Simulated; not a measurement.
# Hg: a line through an energy map

How does the energy of Hg (P6_3/mmc, No. 194; 2 atoms in the cell) vary with lattice constant a (and b), at lattice constant c = 4.509 Å?

Method: DFT PBEsol+D3(BJ), scalar-relativistic, plane waves, PAW.

40 further runs of the same task are left out: 40 set aside as unsound or not needed.

### 1 Starting point

Symmetry: P6_3/mmc, No. 194, hexagonal system. Conventional cell: a = 3.154 Å, b = 3.154 Å, c = 5.055 Å, α = 90.00°, β = 90.00°, γ = 120.00°. Around Hg (site symmetry -6m2) lie 12 Hg at 3.12 to 3.15 Å.

As a file:

```cif
data_structure
_symmetry_space_group_name_H-M 'P6_3/mmc'
_symmetry_Int_Tables_number 194
_cell_length_a 3.1541
_cell_length_b 3.1541
_cell_length_c 5.0554
_cell_angle_alpha 90.000
_cell_angle_beta 90.000
_cell_angle_gamma 120.000
_cell_volume 43.55
loop_
_atom_site_label
_atom_site_type_symbol
_atom_site_symmetry_multiplicity
_atom_site_Wyckoff_symbol
_atom_site_fract_x
_atom_site_fract_y
_atom_site_fract_z
_atom_site_occupancy
Hg1 Hg 2 c 0.66667 0.33333 0.75000 1
```

It goes back to an entry of the Materials Project, which need not be the stable form.

It is the result of an earlier relaxation at this level (volume 21.78 Å³/atom; gap on the mesh: none (metal)).

### 2 What is varied

The energy is mapped over the lattice constants a and c of the conventional cell.

- lattice constant a (and b): 9 values from 2.996 to 3.312 Å
- lattice constant c: 9 values from 4.327 to 5.783 Å

Nothing else is relaxed (symmetry fixes all fractional coordinates). Energies count from the relaxed crystal. Points are written as (first, second).

### 3 Point (2.996 Å, 4.509 Å)

Input file input.yaml:

```yaml
crystal:
  lattice:
    - [2.9964, 0.0, 0.0]
    - [-1.4982, 2.5949585199, 0.0]
    - [0.0, 0.0, 4.5094]
  atoms:
    - { symbol: Hg, position: [0.6666666667, 0.3333333333, 0.75] }
    - { symbol: Hg, position: [0.3333333333, 0.6666666667, 0.25] }
basis:
  ecutwfc: 420
kpoints:
  mp_grid: { grid: [18, 18, 10] }
hamiltonian:
  xc: pbesol
  dispersion: d3bj
scf:
  occupations: { method: gaussian, width: 0.15 }
output:
  forces: true
  stress: true
  eigenvalues: true
```

Started as:

```console
$ dft run input.yaml --threads 1 --pin off --max-ram 2048MiB --backend cpu --events-out ev --progress --plain --runs-dir out
```

What it wrote, cut to the lines that bear on the results:

```text
Warning: RAYON_NUM_THREADS=1 ignored (pool sized by the plan → 1); use --threads N
[...]
Pseudopotentials: kind: paw
Pseudopotential: Hg, paw, valence charge 20, recommended cutoff 420 eV (normal), Hg.paw
Functional definition: PBEsol
[...]
Crystal: 2 atoms, lattice volume = 35.063 Å³
Basis set: ecut = 420 eV, 651 PW (Γ), exchange–correlation on 48×48×64 points (8 copies of the dense FFT grid, shifted against one another)
Bands: 24, of which v1, the nominal top of the filled ones, is band 20 counted from 1 (19 counted from 0)
Symmetry: 24 space group operations
Space group: P63/mmc (ITA 194), of the structure as read, at distance tolerance 3.3e-5 Å
k-points: 222 of 3240
[...]
SCF iter   1: F=—  HF=-27336.340072 eV  |F-HF|=—  |Δ(HF+E_count)|=         —  Δρ=4.07e-3  dr2=3.64e-3  ethr=1.77e-3  ⟨swp⟩=4.7  Hψ=19600  notcnv=0
[...]
SCF iter   6: F=-27336.340174 eV  HF=-27336.340174 eV  |F-HF|=7.71e-10  |Δ(HF+E_count)|=   7.97e-9  Δρ=2.71e-6  dr2=2.26e-9  ethr=1.25e-10  ⟨swp⟩=2.1  Hψ=17591  notcnv=0
[...]
SCF converged after 6 iterations
Free energy (F): -27336.340174 eV
[...]
E sigma→0 (E₀):  -27336.335722 eV
Entropy (-TS):   -0.008904 eV (-4.452 meV/atom)
Fermi energy:    22.188478 eV
[...]
--- Forces (eV/Å), atoms counted from 1 ---
  atom   1  Hg     0.00000000     0.00000000     0.00000000
  atom   2  Hg     0.00000000    -0.00000000     0.00000000
[...]
--- Stress (GPa, compression-positive) ---
       24.861160       0.000000       0.000000
       -0.000000      24.861160       0.000000
        0.000000       0.000000      26.982333
  P = ⅓ Tr σ = 25.5682 GPa (255.682 kbar)
--- Band table (eV; the first three rows and the last of 222) ---
  k-point 0: bands = ["-93.9883", "-93.9785", "-42.4973", "-42.3581", "-42.3581", "-42.3238", "-42.3236", "-42.3236", "9.7303", "11.6591", "13.5470", "13.5470", "13.8223", "13.8499", "13.8499", "13.8879", "13.8879", "15.4284", "15.4284", "19.1369", "22.0833", "33.7963", "35.4823", "35.4823"]
[...]
```

Wall time 2.6 s (1 thread of AMD EPYC 9R45 (Zen 5), shared host); peak memory 0.47 GiB.

On the map this point reads 263 meV/atom.

### 4 Grid point (3.036 Å, 4.509 Å)

input.yaml: that of step 3 with these lines changed.

```diff
@@ -2,4 +2,4 @@
   lattice:
-    - [2.9964, 0.0, 0.0]
-    - [-1.4982, 2.5949585199, 0.0]
+    - [3.0358, 0.0, 0.0]
+    - [-1.5179, 2.6290799208, 0.0]
     - [0.0, 0.0, 4.5094]
```

Started as:

```console
$ dft run input.yaml --threads 1 --pin off --max-ram 2048MiB --backend cpu --events-out ev --progress --plain --runs-dir out
```

What it wrote, cut to the lines that bear on the results:

```text
Warning: RAYON_NUM_THREADS=1 ignored (pool sized by the plan → 1); use --threads N
[...]
[... 3 set-up lines as earlier in the session ...]
[...]
Crystal: 2 atoms, lattice volume = 35.991 Å³
Basis set: ecut = 420 eV, 699 PW (Γ), exchange–correlation on 48×48×64 points (8 copies of the dense FFT grid, shifted against one another)
Bands: 24, of which v1, the nominal top of the filled ones, is band 20 counted from 1 (19 counted from 0)
[... 2 set-up lines as earlier in the session ...]
k-points: 222 of 3240
[...]
SCF iter   1: F=—  HF=-27336.470530 eV  |F-HF|=—  |Δ(HF+E_count)|=         —  Δρ=3.93e-3  dr2=3.41e-3  ethr=1.77e-3  ⟨swp⟩=4.7  Hψ=19531  notcnv=0
[...]
SCF iter   6: F=-27336.470729 eV  HF=-27336.470729 eV  |F-HF|=1.64e-9  |Δ(HF+E_count)|=   1.14e-8  Δρ=2.96e-6  dr2=3.41e-9  ethr=1.52e-10  ⟨swp⟩=2.2  Hψ=17616  notcnv=0
[...]
SCF converged after 6 iterations
Free energy (F): -27336.470729 eV
[...]
E sigma→0 (E₀):  -27336.466731 eV
Entropy (-TS):   -0.007996 eV (-3.998 meV/atom)
Fermi energy:    21.417014 eV
[...]
--- Forces (eV/Å), atoms counted from 1 ---
  atom   1  Hg    -0.00000000    -0.00000000     0.00000000
  atom   2  Hg     0.00000000     0.00000000     0.00000000
[...]
--- Stress (GPa, compression-positive) ---
       20.309690       0.000000       0.000000
        0.000000      20.309690       0.000000
        0.000000       0.000000      21.656830
  P = ⅓ Tr σ = 20.7587 GPa (207.587 kbar)
--- Band table (eV; the first three rows and the last of 222) ---
  k-point 0: bands = ["-94.6154", "-94.6064", "-43.1167", "-42.9866", "-42.9866", "-42.9554", "-42.9532", "-42.9532", "9.3004", "11.1796", "12.9653", "12.9653", "13.1983", "13.1983", "13.2878", "13.3008", "13.3008", "14.7624", "14.7624", "18.6586", "21.4428", "33.0235", "34.3396", "34.3396"]
[...]
```

It took 2.3 s on 1 thread of AMD EPYC 9R45 (Zen 5), shared host; peak memory 0.47 GiB.

On the map this point reads 198 meV/atom.

### 5 Grid point (3.075 Å, 4.509 Å)

input.yaml: that of step 4 with these lines changed.

```diff
@@ -2,4 +2,4 @@
   lattice:
-    - [3.0358, 0.0, 0.0]
-    - [-1.5179, 2.6290799208, 0.0]
+    - [3.0752, 0.0, 0.0]
+    - [-1.5376, 2.6632013217, 0.0]
     - [0.0, 0.0, 4.5094]
```

Started as:

```console
$ dft run input.yaml --threads 1 --pin off --max-ram 2048MiB --backend cpu --events-out ev --progress --plain --runs-dir out
```

What it wrote, cut to the lines that bear on the results:

```text
[...]
SCF converged after 6 iterations
Free energy (F): -27336.577772 eV
[...]
E sigma→0 (E₀):  -27336.574409 eV
Entropy (-TS):   -0.006726 eV (-3.363 meV/atom)
Fermi energy:    20.672941 eV
[...]
--- Forces (eV/Å), atoms counted from 1 ---
  atom   1  Hg    -0.00000000    -0.00000000     0.00000000
  atom   2  Hg    -0.00000000     0.00000000     0.00000000
[...]
--- Stress (GPa, compression-positive) ---
       16.254342       0.000000       0.000000
       -0.000000      16.254342       0.000000
        0.000000       0.000000      17.537534
  P = ⅓ Tr σ = 16.6821 GPa (166.821 kbar)
--- Band table (eV; the first three rows and the last of 222) ---
  k-point 0: bands = ["-95.2168", "-95.2085", "-43.7100", "-43.5896", "-43.5896", "-43.5601", "-43.5573", "-43.5573", "8.8877", "10.7151", "12.4048", "12.4048", "12.5755", "12.5755", "12.7343", "12.7343", "12.7707", "14.1239", "14.1239", "18.2006", "20.8308", "32.2722", "33.2388", "33.2388"]
[...]
```

It took 2.4 s on 1 thread of AMD EPYC 9R45 (Zen 5), shared host; peak memory 0.47 GiB.

Energy on the map's scale: 144 meV/atom.

### 6 Changing settings: xc r2scan, n_extra_bands 2

input.yaml: that of step 5 with these lines changed.

```diff
@@ -13,3 +13,3 @@
 hamiltonian:
-  xc: pbesol
+  xc: r2scan
   dispersion: d3bj
@@ -17,5 +17,6 @@
   occupations: { method: gaussian, width: 0.15 }
+  n_extra_bands: 2
 output:
   forces: true
+  eigenvalues: true
   stress: true
-  eigenvalues: true
```

Started as:

```console
$ dft run input.yaml --threads 1 --pin off --max-ram 2048MiB --backend cpu --events-out ev --progress --plain --runs-dir out
```

What it wrote, cut to the lines that bear on the results:

```text
Warning: basis.ecutwfc = 420 eV is below the records' recommended 500 eV, and the density's cutoff is lower with it unless basis.ecutrho_ratio is high enough to keep the records' density cutoff: compare with a run at a higher cutoff
Warning: the engine holds no damping parameters fitted to this dispersion correction and functional, so the run takes those fitted to r2scan beside the three-body term, which d3bj leaves out (hamiltonian.dispersion, under Limitations)
Warning: RAYON_NUM_THREADS=1 ignored (pool sized by the plan → 1); use --threads N
scf.n_extra_bands = 2 over 20 filled bands (N_el = 40.0): the run solves 22 bands
[...]
[... 1 set-up line as earlier in the session ...]
Pseudopotential: Hg, paw, valence charge 20, recommended cutoff 500 eV (meta_gga), Hg.paw
Functional definition: r2SCAN
[...]
Crystal: 2 atoms, lattice volume = 36.931 Å³
Basis set: ecut = 420 eV, 723 PW (Γ), exchange–correlation on 96×96×128 points (64 copies of the dense FFT grid, shifted against one another)
Bands: 22, of which v1, the nominal top of the filled ones, is band 20 counted from 1 (19 counted from 0)
[... 2 set-up lines as earlier in the session ...]
k-points: 222 of 3240
[...]
SCF iter   1: F=—  HF=-27655.296611 eV  |F-HF|=—  |Δ(HF+E_count)|=         —  Δρ=1.03e-2  dr2=4.29e-2  dr2_τ=1.21e-2  ethr=1.77e-3  ⟨swp⟩=4.7  Hψ=17677  notcnv=0
[...]
SCF iter   7: F=-27655.301619 eV  HF=-27655.301619 eV  |F-HF|=1.41e-8  |Δ(HF+E_count)|=   1.05e-7  Δρ=5.96e-6  dr2=9.64e-9  dr2_τ=4.76e-10  ethr=2.50e-10  ⟨swp⟩=4.7  Hψ=18940  notcnv=0
[...]
SCF converged after 7 iterations
Free energy (F): -27655.301619 eV
[...]
E sigma→0 (E₀):  -27655.298624 eV
Entropy (-TS):   -0.005990 eV (-2.995 meV/atom)
Fermi energy:    20.838310 eV
[...]
--- Forces (eV/Å), atoms counted from 1 ---
  atom   1  Hg     0.00000000    -0.00000000     0.00000000
  atom   2  Hg     0.00000000     0.00000000     0.00000000
[...]
--- Stress (GPa, compression-positive) ---
       24.227149       0.000000       0.000000
        0.000000      24.227149       0.000000
        0.000000       0.000000      25.232669
  P = ⅓ Tr σ = 24.5623 GPa (245.623 kbar)
--- Band table (eV; the first three rows and the last of 222) ---
  k-point 0: bands = ["-97.5612", "-97.5517", "-45.5039", "-45.3800", "-45.3800", "-45.3453", "-45.3453", "-45.3426", "8.7079", "10.3756", "12.0277", "12.0277", "12.2019", "12.2019", "12.3622", "12.3622", "12.4138", "13.7879", "13.7879", "18.3961", "21.0004", "33.1573"]
[...]
```

Run time: 5.2 s. Hardware: 1 thread of AMD EPYC 9R45 (Zen 5), shared host; peak memory 0.54 GiB.

| run | ending | energy change | pressure (GPa) | gap (eV) | force (eV/Å) | cycles | time |
| --- | --- | --- | --- | --- | --- | --- | --- |
| step 5 | converged | - | 16.7 | 0.00 | 0.00 | 6 | 2.4 s |
| variant | converged | not comparable | 24.6 | 0.00 | 0.00 | 7 | 5.2 s |

After a change of functional the difference of the totals has no physical meaning; the pressure goes from 16.7 to 24.6 GPa. The cutoff is under what these potentials recommend, as the log warns, so basis error is mixed in. Cost: 7 SCF cycles against 6, 5.2 s against 2.4 s.

### 7 The run at (3.115 Å, 4.509 Å)

input.yaml: that of step 5 with these lines changed.

```diff
@@ -2,4 +2,4 @@
   lattice:
-    - [3.0752, 0.0, 0.0]
-    - [-1.5376, 2.6632013217, 0.0]
+    - [3.1146, 0.0, 0.0]
+    - [-1.5573, 2.6973227226, 0.0]
     - [0.0, 0.0, 4.5094]
@@ -21 +21,5 @@
   eigenvalues: true
+  write_density: true
+  write_potential: true
+  elf: true
+  volumetric_format: npy
```

Started as:

```console
$ dft run input.yaml --threads 1 --pin off --max-ram 2048MiB --backend cpu --events-out ev --progress --plain --runs-dir out
```

What it wrote, cut to the lines that bear on the results:

```text
[...]
SCF converged after 6 iterations
Free energy (F): -27336.663445 eV
[...]
E sigma→0 (E₀):  -27336.660580 eV
Entropy (-TS):   -0.005731 eV (-2.866 meV/atom)
Fermi energy:    19.952291 eV
[...]
--- Forces (eV/Å), atoms counted from 1 ---
  atom   1  Hg     0.00000000    -0.00000000     0.00000000
  atom   2  Hg     0.00000000     0.00000000    -0.00000000
[...]
--- Stress (GPa, compression-positive) ---
       12.661128       0.000000       0.000000
       -0.000000      12.661128       0.000000
        0.000000       0.000000      14.320052
  P = ⅓ Tr σ = 13.2141 GPa (132.141 kbar)
--- Band table (eV; the first three rows and the last of 222) ---
  k-point 0: bands = ["-95.7945", "-95.7868", "-44.2794", "-44.1689", "-44.1689", "-44.1401", "-44.1378", "-44.1378", "8.4914", "10.2648", "11.8641", "11.8641", "11.9795", "11.9795", "12.1873", "12.1873", "12.2697", "13.5109", "13.5109", "17.7619", "20.2450", "31.5415", "32.1784", "32.1784"]
[...]
```

It took 3.1 s on 1 thread of AMD EPYC 9R45 (Zen 5), shared host; peak memory 0.47 GiB.

Density in a lattice plane of the grid's cell (edges 3.11 and 4.51 Å, at 0.333 of the third edge), which holds Hg.

Ten even steps from ' ' (0.14 e/Å³) to '@' (16.39 e/Å³):
```
                                
                ....::::::..    
              ..::==++++==::..  
              ..--**%%%%##==::  
              ::==##@@@@%%++::..
              ..--**%%%%##==::  
              ..::==++++==::..  
                ....::::::..    
                                
                                
                                
                                
                                
                                
                                
                                
                                
                                
                                
                                
```
Columns run along the first of these edges and rows up along the second, over one cell in 16 and 20 even steps from the bottom left corner. Atoms in the plane (fractional): Hg at (0.67, 0.75).

ELF in the same plane.

Ten even steps from ' ' (0.15) to '@' (0.75):
```
..        ....::::----------::..
....      ..::--====++++++==--::
::..    ....--==++********++==--
::..    ..::--++++##%%%%##**++==
--..    ..::==++**##@@@@%%**++==
::..    ..::--++**##%%%%##**++==
::..    ....--==++********++==--
....      ..::--==++++++++==--::
..        ....::::----------::..
..................::::::::......
................................
..::::::::......            ....
::::------::....            ....
::----==----::..            ....
----====----::..            ..::
::----==----::..            ....
::::------::....            ....
..::::::::......              ..
................................
    ......  ........::::::......
```
Columns run along the first of these edges and rows up along the second, over one cell in 16 and 20 even steps from the bottom left corner. Atoms in the plane (fractional): Hg at (0.67, 0.75).

Both are smooth fields of the valence electrons: close to the nuclei they are not physical.

Energy on the map's scale: 101 meV/atom.

### 8 Grid point (3.154 Å, 4.509 Å)

input.yaml: that of step 7 with these lines changed.

```diff
@@ -2,4 +2,4 @@
   lattice:
-    - [3.1146, 0.0, 0.0]
-    - [-1.5573, 2.6973227226, 0.0]
+    - [3.1540667384, 0.0, 0.0]
+    - [-1.5770333692, 2.7315019207, 0.0]
     - [0.0, 0.0, 4.5094]
@@ -21,5 +21 @@
   eigenvalues: true
-  write_density: true
-  write_potential: true
-  elf: true
-  volumetric_format: npy
```

Started as:

```console
$ dft run input.yaml --threads 1 --pin off --max-ram 2048MiB --backend cpu --events-out ev --progress --plain --runs-dir out
```

What it wrote, cut to the lines that bear on the results:

```text
Warning: RAYON_NUM_THREADS=1 ignored (pool sized by the plan → 1); use --threads N
[...]
[... 3 set-up lines as earlier in the session ...]
[...]
Crystal: 2 atoms, lattice volume = 38.850 Å³
Basis set: ecut = 420 eV, 747 PW (Γ), exchange–correlation on 48×48×64 points (8 copies of the dense FFT grid, shifted against one another)
Bands: 24, of which v1, the nominal top of the filled ones, is band 20 counted from 1 (19 counted from 0)
[... 1 set-up line as earlier in the session ...]
Space group: P63/mmc (ITA 194), of the structure as read, at distance tolerance 3.4e-5 Å
k-points: 222 of 3240
[...]
SCF iter   1: F=—  HF=-27336.730118 eV  |F-HF|=—  |Δ(HF+E_count)|=         —  Δρ=3.69e-3  dr2=3.17e-3  ethr=1.77e-3  ⟨swp⟩=4.7  Hψ=19608  notcnv=0
[...]
SCF iter   6: F=-27336.730386 eV  HF=-27336.730386 eV  |F-HF|=4.08e-9  |Δ(HF+E_count)|=   2.55e-8  Δρ=4.27e-6  dr2=8.89e-9  ethr=2.50e-10  ⟨swp⟩=4.1  Hψ=17550  notcnv=0
[...]
SCF converged after 6 iterations
Free energy (F): -27336.730386 eV
[...]
E sigma→0 (E₀):  -27336.727531 eV
Entropy (-TS):   -0.005712 eV (-2.856 meV/atom)
Fermi energy:    19.266301 eV
[...]
--- Forces (eV/Å), atoms counted from 1 ---
  atom   1  Hg     0.00000000    -0.00000000     0.00000000
  atom   2  Hg     0.00000000     0.00000000     0.00000000
[...]
--- Stress (GPa, compression-positive) ---
        9.649918       0.000000       0.000000
        0.000000       9.649918       0.000000
        0.000000       0.000000      11.514836
  P = ⅓ Tr σ = 10.2716 GPa (102.716 kbar)
--- Band table (eV; the first three rows and the last of 222) ---
  k-point 0: bands = ["-96.3507", "-96.3437", "-44.8283", "-44.7266", "-44.7266", "-44.6989", "-44.6965", "-44.6965", "8.1098", "9.8271", "11.3421", "11.3421", "11.4074", "11.4074", "11.6587", "11.6587", "11.7825", "12.9206", "12.9206", "17.3403", "19.6823", "30.8298", "31.1549", "31.1549"]
[...]
```

Run time: 3.1 s. Hardware: 1 thread of AMD EPYC 9R45 (Zen 5), shared host; peak memory 0.45 GiB.

That is 68 meV/atom from the zero.

### 9 Changed: ecutrho_ratio 12, xc_grid 2

input.yaml: that of step 8 with these lines changed.

```diff
@@ -10,2 +10,4 @@
   ecutwfc: 420
+  ecutrho_ratio: 12
+  xc_grid: 2
 kpoints:
@@ -19,3 +21,3 @@
   forces: true
+  eigenvalues: true
   stress: true
-  eigenvalues: true
```

Started as:

```console
$ dft run input.yaml --threads 1 --pin off --max-ram 2048MiB --backend cpu --events-out ev --progress --plain --runs-dir out
```

What it wrote, cut to the lines that bear on the results:

```text
Warning: RAYON_NUM_THREADS=1 ignored (pool sized by the plan → 1); use --threads N
[...]
[... 3 set-up lines as earlier in the session ...]
[...]
Crystal: 2 atoms, lattice volume = 38.850 Å³
Basis set: ecut = 420 eV, 747 PW (Γ), exchange–correlation on 80×80×108 points (8 copies of the dense FFT grid, shifted against one another)
Bands: 24, of which v1, the nominal top of the filled ones, is band 20 counted from 1 (19 counted from 0)
[... 2 set-up lines as earlier in the session ...]
k-points: 222 of 3240
[...]
SCF iter   1: F=—  HF=-27336.730082 eV  |F-HF|=—  |Δ(HF+E_count)|=         —  Δρ=3.70e-3  dr2=3.17e-3  ethr=1.77e-3  ⟨swp⟩=4.8  Hψ=19708  notcnv=0
[...]
SCF iter   6: F=-27336.730343 eV  HF=-27336.730343 eV  |F-HF|=4.14e-9  |Δ(HF+E_count)|=   2.56e-8  Δρ=4.28e-6  dr2=8.97e-9  ethr=2.50e-10  ⟨swp⟩=4.1  Hψ=17438  notcnv=0
[...]
SCF converged after 6 iterations
Free energy (F): -27336.730343 eV
[...]
E sigma→0 (E₀):  -27336.727487 eV
Entropy (-TS):   -0.005712 eV (-2.856 meV/atom)
Fermi energy:    19.266301 eV
[...]
--- Forces (eV/Å), atoms counted from 1 ---
  atom   1  Hg    -0.00000000    -0.00000000     0.00000000
  atom   2  Hg    -0.00000000     0.00000000     0.00000000
[...]
--- Stress (GPa, compression-positive) ---
        9.649852       0.000000       0.000000
        0.000000       9.649852       0.000000
        0.000000       0.000000      11.514811
  P = ⅓ Tr σ = 10.2715 GPa (102.715 kbar)
--- Band table (eV; the first three rows and the last of 222) ---
  k-point 0: bands = ["-96.3507", "-96.3437", "-44.8283", "-44.7266", "-44.7266", "-44.6989", "-44.6965", "-44.6965", "8.1098", "9.8271", "11.3421", "11.3421", "11.4074", "11.4074", "11.6587", "11.6587", "11.7825", "12.9206", "12.9206", "17.3403", "19.6823", "30.8298", "31.1549", "31.1549"]
[...]
```

Run time: 2.7 s. Hardware: 1 thread of AMD EPYC 9R45 (Zen 5), shared host; peak memory 0.55 GiB.

| run | ending | energy change | pressure (GPa) | gap (eV) | force (eV/Å) | cycles | time |
| --- | --- | --- | --- | --- | --- | --- | --- |
| step 8 | converged | 0 | 10.3 | 0.00 | 0.00 | 6 | 3.1 s |
| variant | converged | 0.0 meV/atom | 10.3 | 0.00 | 0.00 | 6 | 2.7 s |

Changing the numerical grids hardly moves the energy: 0.0 meV/atom.

### 10 The run at (3.193 Å, 4.509 Å)

input.yaml: that of step 8 with these lines changed.

```diff
@@ -2,4 +2,4 @@
   lattice:
-    - [3.1540667384, 0.0, 0.0]
-    - [-1.5770333692, 2.7315019207, 0.0]
+    - [3.1935, 0.0, 0.0]
+    - [-1.59675, 2.765652127, 0.0]
     - [0.0, 0.0, 4.5094]
```

Started as:

```console
$ dft run input.yaml --threads 1 --pin off --max-ram 2048MiB --backend cpu --events-out ev --progress --plain --runs-dir out
```

What it wrote, cut to the lines that bear on the results:

```text
[...]
SCF converged after 6 iterations
Free energy (F): -27336.781422 eV
[...]
E sigma→0 (E₀):  -27336.778499 eV
Entropy (-TS):   -0.005847 eV (-2.924 meV/atom)
Fermi energy:    18.616234 eV
[...]
--- Forces (eV/Å), atoms counted from 1 ---
  atom   1  Hg     0.00000000     0.00000000     0.00000000
  atom   2  Hg    -0.00000000    -0.00000000     0.00000000
[...]
--- Stress (GPa, compression-positive) ---
        7.150177      -0.000000       0.000000
       -0.000000       7.150177       0.000000
        0.000000       0.000000       8.973262
  P = ⅓ Tr σ = 7.7579 GPa (77.579 kbar)
--- Band table (eV; the first three rows and the last of 222) ---
  k-point 0: bands = ["-96.8856", "-96.8792", "-45.3567", "-45.2625", "-45.2625", "-45.2367", "-45.2336", "-45.2336", "7.7433", "9.4024", "10.8392", "10.8392", "10.8592", "10.8592", "11.1488", "11.1488", "11.3095", "12.3531", "12.3531", "16.9359", "19.1426", "30.1382", "30.1700", "30.1700"]
[...]
```

It took 2.6 s on 1 thread of AMD EPYC 9R45 (Zen 5), shared host; peak memory 0.48 GiB.

On the map this point reads 42 meV/atom.

(Part 1 of 2 ends here.)
